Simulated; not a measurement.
# AlH3: field gradients as cell or settings change, part 2 of 3

How sensitive are the quadrupolar parameters of AlH3 to volume, strain and displaced or swapped atoms? The cell is a structure deposited in the COD.

DFT, PBE, plane-wave PAW, default files, scalar-relativistic. Earlier steps stand in the parts before.

### Step 3. Volume scaled by 0.96, ions relaxed

input.yaml reads:

```yaml
crystal:
  lattice:
    - [5.3079000046, 0.0, 0.0]
    - [0.0, 7.2561187596, 0.0]
    - [0.0, 0.0, 5.6970386753]
  atoms:
    - { symbol: Al, position: [0.0, 0.0, 0.5] }
    - { symbol: Al, position: [0.5, 0.5, 0.0] }
    - { symbol: Al, position: [0.7889083061, 0.0864860659, 0.0] }
    - { symbol: Al, position: [0.2110916939, 0.9135139341, 0.0] }
    - { symbol: Al, position: [0.2889083061, 0.4135139341, 0.5] }
    - { symbol: Al, position: [0.7110916939, 0.5864860659, 0.5] }
    - { symbol: H, position: [0.0, 0.5, 0.5] }
    - { symbol: H, position: [0.5, 0.0, 0.0] }
    - { symbol: H, position: [0.7965613289, 0.0861128075, 0.2987747659] }
    - { symbol: H, position: [0.2034386711, 0.9138871925, 0.2987747659] }
    - { symbol: H, position: [0.2965613289, 0.4138871925, 0.2012252341] }
    - { symbol: H, position: [0.7034386711, 0.5861128075, 0.2012252341] }
    - { symbol: H, position: [0.2034386711, 0.9138871925, 0.7012252341] }
    - { symbol: H, position: [0.7965613289, 0.0861128075, 0.7012252341] }
    - { symbol: H, position: [0.7034386711, 0.5861128075, 0.7987747659] }
    - { symbol: H, position: [0.2965613289, 0.4138871925, 0.7987747659] }
    - { symbol: H, position: [0.1009119588, 0.1393929536, 0.0] }
    - { symbol: H, position: [0.8990880412, 0.8606070464, 0.0] }
    - { symbol: H, position: [0.6009119588, 0.3606070464, 0.5] }
    - { symbol: H, position: [0.3990880412, 0.6393929536, 0.5] }
    - { symbol: H, position: [0.6787451005, 0.3024986582, 0.0] }
    - { symbol: H, position: [0.3212548995, 0.6975013418, 0.0] }
    - { symbol: H, position: [0.1787451005, 0.1975013418, 0.5] }
    - { symbol: H, position: [0.8212548995, 0.8024986582, 0.5] }
kpoints:
  mp_grid: { grid: [4, 3, 4] }
scf:
  occupations: { method: fermi_dirac, width: 0.02 }
hamiltonian:
  xc: pbe
  pseudopotentials: { kind: paw }
output:
  forces: true
  stress: true
  populations: true
  efg:
    quadrupole_moments_barn: { Al: 0.1466, H: 0.00285783 }
    contact_densities: true
relax:
  f_tol: 0.02
  max_steps: 60
```

Command:

```console
$ dft run input.yaml --threads 1 --pin off --max-ram 3072MiB --backend cpu --events-out ev --progress --plain --runs-dir out
```

What it wrote:

```text
Warning: output.stress: scf.convergence.dr2_threshold = 1e-7 eV (the SCF's general default) is looser than the 2.4e-9 eV advised for a printed stress (1e-10 eV for each atom of the cell: 24). What an SCF threshold leaves in a stress goes as its square root, and in the free energy as the threshold itself, and one threshold admits the most on a small cell: of the crystals measured, under no hybrid functional and no lock of the moments, on runs that ended without the residual-converged pass, on stresses that held no estimate of that error, the worst erred by over 100 MPa in a component at 1e-7 eV an atom and by under 5 at 1e-10. Every solve of this run answers to scf.convergence.dr2_threshold, and the tensor of one is reported: a single SCF on the reported geometry and on this run's grids (its basis.xc_grid and basis.ecutrho_ratio typed), with scf.convergence.dr2_threshold at 2.4e-9 eV or tighter, prints it and tightens no other solve. Else set scf.convergence.dr2_threshold to 2.4e-9 eV or tighter. The threshold is an SCF's pass mark: one that does not reach it within its budget of iterations ends unconverged, or closes short of it on a stop that the run arms, and scf.convergence.dr2_threshold's page says what that costs each kind of run
Warning: RAYON_NUM_THREADS=1 ignored (pool sized by the plan → 1); use --threads N
Engine: dft, aarch64-unknown-linux-gnu
Pseudopotentials: kind: paw
Pseudopotential: Al, paw, valence charge 3, recommended cutoff 420 eV (normal), Al.paw
Pseudopotential: H, paw, valence charge 1, recommended cutoff 420 eV (normal), H.paw
Functional definition: PBE
  parameter kappa = 0.804
  parameter beta = 0.06672455060314922
  exchange = pbe_x(kappa = kappa, mu = beta*pi^2/3)
  correlation = pbe_c(beta = beta)
Crystal: 24 atoms, lattice volume = 219.420 Å³
Basis set: ecut = 420 eV, 4275 PW (Γ), exchange–correlation on 72×100×80 points (8 copies of the dense FFT grid, shifted against one another)
Bands: 42, of which v1, the nominal top of the filled ones, is band 18 counted from 1 (17 counted from 0)
Symmetry: 8 space group operations
Space group: Pnnm (ITA 58), of the structure as read, at distance tolerance 6.0e-5 Å
k-points: 18 of 48
Non-local potential: Al, projectors of the file, l = 0: 2, l = 1: 2, l = 2: 1
Non-local potential: H, projectors of the file, l = 0: 2, l = 1: 1
PAW form: soft (Blöchl's): semilocal exchange-correlation on the pseudo side does not see the compensation charge
PAW one-centre angular grid: Al, 110 points (default); XC on 64 Gauss nodes
PAW one-centre angular grid: H, 110 points (default); XC on 64 Gauss nodes
Initial density: superposition of atomic densities (neutral atoms: chi_scale 0, normalization atom), corrected by the library's trained network
Initial wavefunctions: pseudopotential atomic-orbital guess
Functional: x = pbe(κ = 0.804, μ = 0.2195149727645171), c = pbe(β = 0.06672455060314922)
SCF iter   1: F=—  HF=-3510.522894 eV  |F-HF|=—  |Δ(HF+E_count)|=         —  Δρ=3.14e-3  dr2=3.01e-2  ethr=1.77e-3  ⟨swp⟩=6.1  Hψ=3906  notcnv=0  defer=165
preconditioner: auto → Resta (q_TF=auto, 2.019 Å⁻¹)  ε∞=2.8  [insulator: Δε(μ)=3.449 eV  Ē_g=11.358 eV  σ=0.020 eV  W_gap=1.00  n_scr=28 (ndim 8)  ℏωp=15.0 eV  f_vac=0.003  D(μ)=0.00/eV (n_scr^D=0)  ε∞_Penn≈2.8]
SCF iter   2: F=—  HF=-3510.517135 eV  |F-HF|=—  |Δ(HF+E_count)|=   5.76e-3  Δρ=1.42e-3  dr2=6.47e-3  ethr=8.37e-5  ⟨swp⟩=2.0  Hψ=1020  notcnv=0  defer=312
SCF iter   3: F=—  HF=-3510.516727 eV  |F-HF|=—  |Δ(HF+E_count)|=   4.09e-4  Δρ=2.54e-4  dr2=1.43e-4  ethr=1.80e-5  ⟨swp⟩=2.2  Hψ=872  notcnv=0  defer=312
SCF iter   4: F=—  HF=-3510.516832 eV  |F-HF|=—  |Δ(HF+E_count)|=   1.05e-4  Δρ=5.49e-5  dr2=9.04e-6  ethr=3.97e-7  ⟨swp⟩=2.7  Hψ=796  notcnv=0  defer=312
iter 5 did not close the SCF: its close was put off for the readings that it lacked (scf_convergence_deferred on its scf_iter line)
SCF iter   5: F=-3510.516843 eV  HF=-3510.516842 eV  |F-HF|=6.15e-7  |Δ(HF+E_count)|=   1.08e-5  Δρ=1.05e-5  dr2=4.47e-7  ethr=2.51e-8  ⟨swp⟩=2.2  Hψ=754  notcnv=0  defer=312
SCF iter   6: F=-3510.516843 eV  HF=-3510.516843 eV  |F-HF|=1.71e-8  |Δ(HF+E_count)|=   7.26e-7  Δρ=1.98e-6  dr2=1.09e-8  ethr=1.24e-9  ⟨swp⟩=1.1  Hψ=1596  notcnv=0
SCF 1 converged in 6 iterations: F = -3510.516843 eV  dr2 = 1.09e-8
relax step   1: F+E_penalty+E_count = -3510.51684317 eV  Δ(F+E_penalty+E_count) = +0.000e0 eV  max|allowed force component| = 1.445e-1 eV/Å  Δτ_max = 0.0000 Å  (6 SCF iters, dr2 threshold 1.00e-5 eV, accepted)
Initial density: handed on by an earlier stage of this run
Initial wavefunctions: those handed on with the density
iter 1 solved again at ethr=5.11e-5 eV; its pass at ethr=3.10e-3 eV (dr2=1.84e-2 eV) is discarded
SCF iter   1: F=—  HF=-3510.545151 eV  |F-HF|=—  |Δ(HF+E_count)|=         —  Δρ=3.21e-3  dr2=1.90e-2  ethr=5.11e-5  ⟨swp⟩=1.1  Hψ=2231  notcnv=0  defer=308
preconditioner: auto → Resta (q_TF=auto, 2.019 Å⁻¹)  ε∞=2.8  [insulator: Δε(μ)=3.377 eV  Ē_g=11.302 eV  σ=0.020 eV  W_gap=1.00  n_scr=28 (ndim 8)  ℏωp=15.0 eV  f_vac=0.004  D(μ)=0.00/eV (n_scr^D=0)  ε∞_Penn≈2.8]
SCF iter   2: F=—  HF=-3510.540977 eV  |F-HF|=—  |Δ(HF+E_count)|=   4.17e-3  Δρ=1.58e-3  dr2=4.18e-3  ethr=5.11e-5  ⟨swp⟩=2.3  Hψ=663  notcnv=0  defer=308
SCF iter   3: F=—  HF=-3510.540002 eV  |F-HF|=—  |Δ(HF+E_count)|=   9.75e-4  Δρ=9.03e-5  dr2=1.70e-5  ethr=1.16e-5  ⟨swp⟩=2.3  Hψ=831  notcnv=0  defer=308
SCF iter   4: F=—  HF=-3510.540374 eV  |F-HF|=—  |Δ(HF+E_count)|=   3.73e-4  Δρ=1.60e-5  dr2=4.18e-7  ethr=3.63e-9  ⟨swp⟩=5.0  Hψ=2022  notcnv=0
SCF iter   5: F=-3510.540375 eV  HF=-3510.540375 eV  |F-HF|=1.86e-8  |Δ(HF+E_count)|=   2.13e-7  Δρ=2.58e-6  dr2=1.56e-8  ethr=1.16e-9  ⟨swp⟩=1.1  Hψ=1670  notcnv=0
SCF 2 converged in 5 iterations: F = -3510.540375 eV  dr2 = 1.56e-8
relax step   2: F+E_penalty+E_count = -3510.54037470 eV  Δ(F+E_penalty+E_count) = -2.353e-2 eV  max|allowed force component| = 4.317e-2 eV/Å  Δτ_max = 0.0254 Å  (5 SCF iters, dr2 threshold 1.31e-6 eV, accepted)
SCF iter   1: F=—  HF=-3510.542031 eV  |F-HF|=—  |Δ(HF+E_count)|=         —  Δρ=1.28e-3  dr2=2.31e-3  ethr=8.30e-5  ⟨swp⟩=3.6  Hψ=1527  notcnv=0  defer=308
preconditioner: auto → Resta (q_TF=auto, 2.019 Å⁻¹)  ε∞=2.8  [insulator: Δε(μ)=3.372 eV  Ē_g=11.301 eV  σ=0.020 eV  W_gap=1.00  n_scr=28 (ndim 8)  ℏωp=15.0 eV  f_vac=0.005  D(μ)=0.00/eV (n_scr^D=0)  ε∞_Penn≈2.8]
SCF iter   2: F=—  HF=-3510.541638 eV  |F-HF|=—  |Δ(HF+E_count)|=   3.93e-4  Δρ=6.69e-4  dr2=6.48e-4  ethr=6.40e-6  ⟨swp⟩=1.0  Hψ=900  notcnv=0  defer=308
SCF iter   3: F=—  HF=-3510.541489 eV  |F-HF|=—  |Δ(HF+E_count)|=   1.49e-4  Δρ=2.21e-5  dr2=7.22e-7  ethr=1.80e-6  ⟨swp⟩=2.0  Hψ=752  notcnv=0  defer=308
SCF iter   4: F=—  HF=-3510.541848 eV  |F-HF|=—  |Δ(HF+E_count)|=   3.58e-4  Δρ=9.78e-6  dr2=1.74e-7  ethr=2.78e-10  ⟨swp⟩=5.0  Hψ=2108  notcnv=0
SCF iter   5: F=-3510.541848 eV  HF=-3510.541848 eV  |F-HF|=4.07e-9  |Δ(HF+E_count)|=   9.54e-8  Δρ=2.35e-6  dr2=1.29e-8  ethr=2.78e-10  ⟨swp⟩=4.0  Hψ=1782  notcnv=0
SCF 3 converged in 5 iterations: F = -3510.541848 eV  dr2 = 1.29e-8
relax step   3: F+E_penalty+E_count = -3510.54184767 eV  Δ(F+E_penalty+E_count) = -1.473e-3 eV  max|allowed force component| = 1.574e-2 eV/Å  Δτ_max = 0.0118 Å  (5 SCF iters, accepted)
NSCF: frozen V_eff on 18 k-points
the band table was solved once a step of the walk had ended and its energy, with any forces and stress, was formed, with the checks that follow a solve (5488 applications of the Hamiltonian). They found nothing against the state; the energy, forces and stress were not computed again (output.eigenvalues in the input reference)
SCF converged after 5 iterations
Free energy (F): -3510.541848 eV
Harris-Foulkes:  -3510.541848 eV  (|F-HF|=4.07e-9)
Internal energy: -3510.541848 eV  (E = F + TS)
E sigma→0 (E₀):  -3510.541848 eV
Fermi energy:    2.560596 eV
--- Per-component energies (eV) ---
  E_band       = -97.137580
  E_kinetic    = 403.720467
  E_local      = -374.933865  (includes V_loc(G=0)·N_el)
  E_nonlocal   = 86.437082
  E_hartree    = 106.113472
  E_xc         = -405.996694
  E_vxc        = -390.076590  (∫ρ·V_xc dr)
  E_paw        = -2814.300151  (= ΣΔE_a)
  E_vpaw       = -34.487671  (= ΣTr[D̂ρ^β])
  E_aug_tail   = -0.023927  (compensation charges beyond the density's cutoff)
  E_ewald      = -511.558231
  E_smearing   = -0.000000  (= −TS)
  E_closure    = 0.000000  (closes the sum)
  Σ components = -3510.541848   (vs F -3510.541848, Δ=0.00e0)
--- Forces (eV/Å), atoms counted from 1 ---
  atom   1  Al     0.00000000     0.00000000     0.00000000
  atom   2  Al    -0.00000000    -0.00000000     0.00000000
  atom   3  Al     0.01573814    -0.00817409     0.00000000
  atom   4  Al    -0.01573814     0.00817409    -0.00000000
  atom   5  Al     0.01573814     0.00817409     0.00000000
  atom   6  Al    -0.01573814    -0.00817409    -0.00000000
  atom   7  H     -0.00000000    -0.00000000     0.00000000
  atom   8  H     -0.00000000     0.00000000    -0.00000000
  atom   9  H      0.00332587     0.00194144    -0.00644517
  atom  10  H     -0.00332587    -0.00194144    -0.00644517
  atom  11  H      0.00332587    -0.00194144     0.00644517
  atom  12  H     -0.00332587     0.00194144     0.00644517
  atom  13  H     -0.00332587    -0.00194144     0.00644517
  atom  14  H      0.00332587     0.00194144     0.00644517
  atom  15  H     -0.00332587     0.00194144    -0.00644517
  atom  16  H      0.00332587    -0.00194144    -0.00644517
  atom  17  H      0.00383593     0.00157411     0.00000000
  atom  18  H     -0.00383593    -0.00157411    -0.00000000
  atom  19  H      0.00383593    -0.00157411     0.00000000
  atom  20  H     -0.00383593     0.00157411    -0.00000000
  atom  21  H      0.00606541     0.00529929     0.00000000
  atom  22  H     -0.00606541    -0.00529929    -0.00000000
  atom  23  H      0.00606541    -0.00529929    -0.00000000
  atom  24  H     -0.00606541     0.00529929     0.00000000
  max |Σ_I F_I| component: 2.60e-18 eV/Å
--- Stress (GPa, compression-positive) ---
        3.595811       0.000000       0.000000
        0.000000       3.299393       0.000000
        0.000000       0.000000       2.730668
  P = ⅓ Tr σ = 3.2086 GPa (32.086 kbar)
--- PAW observables at the nuclei: V_zz in 10²¹ V/m², potentials from the cell's mean, atoms counted from 1 ---
  atom   1  Al V_zz =    +0.769778   η = 0.3192   by run symmetry: allowed   C_q = +2.7287 MHz
            electrostatic potential = -1222.887933 V   contact ρ = 10081.560195 e/Å³
  atom   2  Al V_zz =    +0.769778   η = 0.3192   by run symmetry: allowed   C_q = +2.7287 MHz
            electrostatic potential = -1222.887933 V   contact ρ = 10081.560195 e/Å³
  atom   3  Al V_zz =    -0.703672   η = 0.6888   by run symmetry: allowed   C_q = -2.4944 MHz
            electrostatic potential = -1223.171491 V   contact ρ = 10081.311015 e/Å³
  atom   4  Al V_zz =    -0.703672   η = 0.6888   by run symmetry: allowed   C_q = -2.4944 MHz
            electrostatic potential = -1223.171491 V   contact ρ = 10081.311015 e/Å³
  atom   5  Al V_zz =    -0.703672   η = 0.6888   by run symmetry: allowed   C_q = -2.4944 MHz
            electrostatic potential = -1223.171491 V   contact ρ = 10081.311015 e/Å³
  atom   6  Al V_zz =    -0.703672   η = 0.6888   by run symmetry: allowed   C_q = -2.4944 MHz
            electrostatic potential = -1223.171491 V   contact ρ = 10081.311015 e/Å³
  atom   7  H  V_zz =    +1.821587   η = 0.0001   by run symmetry: allowed   C_q = +0.1259 MHz
            electrostatic potential = -38.432191 V   contact ρ = 3.260829 e/Å³
  atom   8  H  V_zz =    +1.821587   η = 0.0001   by run symmetry: allowed   C_q = +0.1259 MHz
            electrostatic potential = -38.432191 V   contact ρ = 3.260829 e/Å³
  atom   9  H  V_zz =    +1.187608   η = 0.2518   by run symmetry: allowed   C_q = +0.0821 MHz
            electrostatic potential = -38.312980 V   contact ρ = 3.117318 e/Å³
  atom  10  H  V_zz =    +1.187608   η = 0.2518   by run symmetry: allowed   C_q = +0.0821 MHz
            electrostatic potential = -38.312980 V   contact ρ = 3.117318 e/Å³
  atom  11  H  V_zz =    +1.187608   η = 0.2518   by run symmetry: allowed   C_q = +0.0821 MHz
            electrostatic potential = -38.312980 V   contact ρ = 3.117318 e/Å³
  atom  12  H  V_zz =    +1.187608   η = 0.2518   by run symmetry: allowed   C_q = +0.0821 MHz
            electrostatic potential = -38.312980 V   contact ρ = 3.117318 e/Å³
  atom  13  H  V_zz =    +1.187608   η = 0.2518   by run symmetry: allowed   C_q = +0.0821 MHz
            electrostatic potential = -38.312980 V   contact ρ = 3.117318 e/Å³
  atom  14  H  V_zz =    +1.187608   η = 0.2518   by run symmetry: allowed   C_q = +0.0821 MHz
            electrostatic potential = -38.312980 V   contact ρ = 3.117318 e/Å³
  atom  15  H  V_zz =    +1.187608   η = 0.2518   by run symmetry: allowed   C_q = +0.0821 MHz
            electrostatic potential = -38.312980 V   contact ρ = 3.117318 e/Å³
  atom  16  H  V_zz =    +1.187608   η = 0.2518   by run symmetry: allowed   C_q = +0.0821 MHz
            electrostatic potential = -38.312980 V   contact ρ = 3.117318 e/Å³
  atom  17  H  V_zz =    -0.620010   η = 0.7787   by run symmetry: allowed   C_q = -0.0428 MHz
            electrostatic potential = -38.373436 V   contact ρ = 3.045782 e/Å³
  atom  18  H  V_zz =    -0.620010   η = 0.7787   by run symmetry: allowed   C_q = -0.0428 MHz
            electrostatic potential = -38.373436 V   contact ρ = 3.045782 e/Å³
  atom  19  H  V_zz =    -0.620010   η = 0.7787   by run symmetry: allowed   C_q = -0.0428 MHz
            electrostatic potential = -38.373436 V   contact ρ = 3.045782 e/Å³
  atom  20  H  V_zz =    -0.620010   η = 0.7787   by run symmetry: allowed   C_q = -0.0428 MHz
            electrostatic potential = -38.373436 V   contact ρ = 3.045782 e/Å³
  atom  21  H  V_zz =    +1.589489   η = 0.0284   by run symmetry: allowed   C_q = +0.1098 MHz
            electrostatic potential = -38.438213 V   contact ρ = 3.183090 e/Å³
  atom  22  H  V_zz =    +1.589489   η = 0.0284   by run symmetry: allowed   C_q = +0.1098 MHz
            electrostatic potential = -38.438213 V   contact ρ = 3.183090 e/Å³
  atom  23  H  V_zz =    +1.589489   η = 0.0284   by run symmetry: allowed   C_q = +0.1098 MHz
            electrostatic potential = -38.438213 V   contact ρ = 3.183090 e/Å³
  atom  24  H  V_zz =    +1.589489   η = 0.0284   by run symmetry: allowed   C_q = +0.1098 MHz
            electrostatic potential = -38.438213 V   contact ρ = 3.183090 e/Å³
--- Band table (eV; the first three rows and the last of 18) ---
  k-point 0: bands = ["-8.0878", "-6.7508", "-4.6330", "-4.5780", "-4.0230", "-3.3493", "-2.9627", "-2.6610", "-2.4866", "-2.3189", "-1.9932", "-1.7693", "-0.9016", "-0.8685", "-0.8571", "-0.7436", "-0.4885", "0.3821", "4.6717", "4.6807", "5.2055", "6.2251", "6.2295", "6.3855", "6.6743", "6.7433", "7.6274", "8.6478", "8.8016", "8.8068", "8.8148", "8.8446", "9.1225", "10.5101", "10.6003", "10.7221", "10.9977", "11.2207", "11.6719", "11.7616", "11.7649", "11.7827"]
  k-point 1: bands = ["-7.8431", "-6.6389", "-5.5496", "-4.3771", "-4.3260", "-3.8785", "-2.7651", "-2.3961", "-2.3704", "-2.1092", "-1.7015", "-1.3836", "-1.3298", "-0.8738", "-0.8279", "-0.5735", "-0.1064", "0.3430", "4.7510", "5.0631", "5.2105", "5.4362", "5.9783", "6.9020", "7.2178", "7.4948", "7.7240", "8.1044", "8.2064", "8.4296", "9.0956", "9.2375", "9.2624", "9.5844", "9.8350", "10.1704", "10.4347", "10.9807", "11.1230", "11.2082", "11.7152", "11.8198"]
  k-point 2: bands = ["-7.1586", "-7.1586", "-5.4581", "-5.4581", "-3.9041", "-3.9041", "-2.6942", "-2.6942", "-2.5243", "-2.5243", "-1.1424", "-1.1424", "-0.8595", "-0.8595", "-0.2640", "-0.2640", "-0.1249", "-0.1249", "4.6470", "4.6470", "6.1250", "6.1250", "6.1755", "6.1755", "7.2296", "7.2296", "7.5502", "7.5502", "8.3443", "8.3443", "8.9825", "8.9825", "9.4673", "9.4673", "10.1769", "10.1769", "10.2179", "10.2179", "10.7869", "10.7869", "12.5305", "12.5305"]
  k-point 17: bands = ["-6.3398", "-6.3398", "-5.8571", "-5.8571", "-4.9570", "-4.9570", "-3.3122", "-3.3122", "-2.1212", "-2.1212", "-1.5792", "-1.5792", "-0.2643", "-0.2643", "-0.0519", "-0.0519", "0.7392", "0.7392", "4.9788", "4.9788", "6.0476", "6.0476", "6.7514", "6.7514", "7.2406", "7.2406", "7.3208", "7.3208", "8.2618", "8.2618", "8.4687", "8.4687", "9.0001", "9.0001", "10.0359", "10.0359", "10.9269", "10.9269", "11.5793", "11.5793", "11.8576", "11.8576"]
--- Relaxed structure (3 steps of the walk, 3 accepted, 0 SCFs on fresh bases) ---
  F+E_penalty+E_count = -3510.54184767 eV   max|allowed force component| = 1.574e-2 eV/Å
  atoms:
    - { symbol: Al, position: [9.532225802823863e-20, 0.0, 0.5000000000000001] }
    - { symbol: Al, position: [0.5, 0.5, -1.268731861444846e-20] }
    - { symbol: Al, position: [0.7888124476249714, 0.0877792265082669, -1.268731861444857e-20] }
    - { symbol: Al, position: [0.21118755237502868, 0.9122207734917334, -1.2687318614448546e-20] }
    - { symbol: Al, position: [0.2888124476249713, 0.41222077349173314, 0.5000000000000001] }
    - { symbol: Al, position: [0.7111875523750287, 0.5877792265082667, 0.5000000000000001] }
    - { symbol: H, position: [9.532225802823818e-20, 0.5, 0.5000000000000001] }
    - { symbol: H, position: [0.5, 0.0, -1.2687318614448588e-20] }
    - { symbol: H, position: [0.7930486089701385, 0.08924902544931856, 0.30080151403890654] }
    - { symbol: H, position: [0.20695139102986146, 0.9107509745506814, 0.30080151403890654] }
    - { symbol: H, position: [0.2930486089701385, 0.41075097455068144, 0.19919848596109352] }
    - { symbol: H, position: [0.7069513910298615, 0.5892490254493187, 0.19919848596109352] }
    - { symbol: H, position: [0.20695139102986146, 0.9107509745506814, 0.6991984859610937] }
    - { symbol: H, position: [0.7930486089701385, 0.08924902544931856, 0.6991984859610937] }
    - { symbol: H, position: [0.7069513910298615, 0.5892490254493187, 0.8008015140389066] }
    - { symbol: H, position: [0.2930486089701385, 0.41075097455068144, 0.8008015140389066] }
    - { symbol: H, position: [0.10365502227422535, 0.1410472306844459, -1.2687318614448485e-20] }
    - { symbol: H, position: [0.8963449777257746, 0.8589527693155541, -1.2687318614448484e-20] }
    - { symbol: H, position: [0.6036550222742254, 0.35895276931555414, 0.5000000000000001] }
    - { symbol: H, position: [0.39634497772577476, 0.641047230684446, 0.5000000000000001] }
    - { symbol: H, position: [0.6828237252996461, 0.305411012573381, -1.2687318614448296e-20] }
    - { symbol: H, position: [0.317176274700354, 0.6945889874266191, -1.2687318614448275e-20] }
    - { symbol: H, position: [0.18282372529964602, 0.19458898742661906, 0.5000000000000001] }
    - { symbol: H, position: [0.8171762747003539, 0.805411012573381, 0.5000000000000001] }
--- Löwdin populations: 24 sites ---
  site symbol       q [e]
     0     Al      2.2364
     1     Al      2.2364
     2     Al      2.2805
     3     Al      2.2805
     4     Al      2.2805
     5     Al      2.2805
     6      H      1.2710
     7      H      1.2710
     8      H      1.2138
     9      H      1.2138
    10      H      1.2138
    11      H      1.2138
    12      H      1.2138
    13      H      1.2138
    14      H      1.2138
    15      H      1.2138
    16      H      1.1796
    17      H      1.1796
    18      H      1.1796
    19      H      1.1796
    20      H      1.2537
    21      H      1.2537
    22      H      1.2537
    23      H      1.2537
  spilling = 0.011648 (of n_electrons = 36.000000)
```

Wall time 28 s (1 thread of an Arm CPU, shared host); peak memory 0.48 GiB.

The steps of the relaxation:

```tsv
step	energy change (eV)	largest force component (eV/Å)
1	0.0000	0.145
2	-0.0235	0.043
3	-0.0250	0.016
```

Largest displacement: 0.032 Å (atom 12 and its like, H); mean 0.020 Å.

At the end: gap on the mesh 3.37 eV, largest force 0.018 eV/Å, pressure 3.2 GPa.

What changed since step 2 (V_zz in 10²¹ V/m²):

```tsv
site	atoms	V_zz, PBE relaxed	V_zz, V × 0.96	η, PBE relaxed	η, V × 0.96
Al1	1, 2	0.95	0.77	0.06	0.32
Al3	3, 4, 5, …	-0.75	-0.70	0.70	0.69
H7	7, 8	1.70	1.82	0.00	0.00
H9	9, 10, 11, …	1.17	1.19	0.23	0.25
H17	17, 18, 19, …	-0.61	-0.62	0.80	0.78
H21	21, 22, 23, …	1.48	1.59	0.02	0.03
```

The sizes of the gradients above 0.15 moved by 7 % in the median, 19 % at the site that moves most (small gradients counted from 0.15; Al1, 0.95 to 0.77).

[end of part 2 of 3]
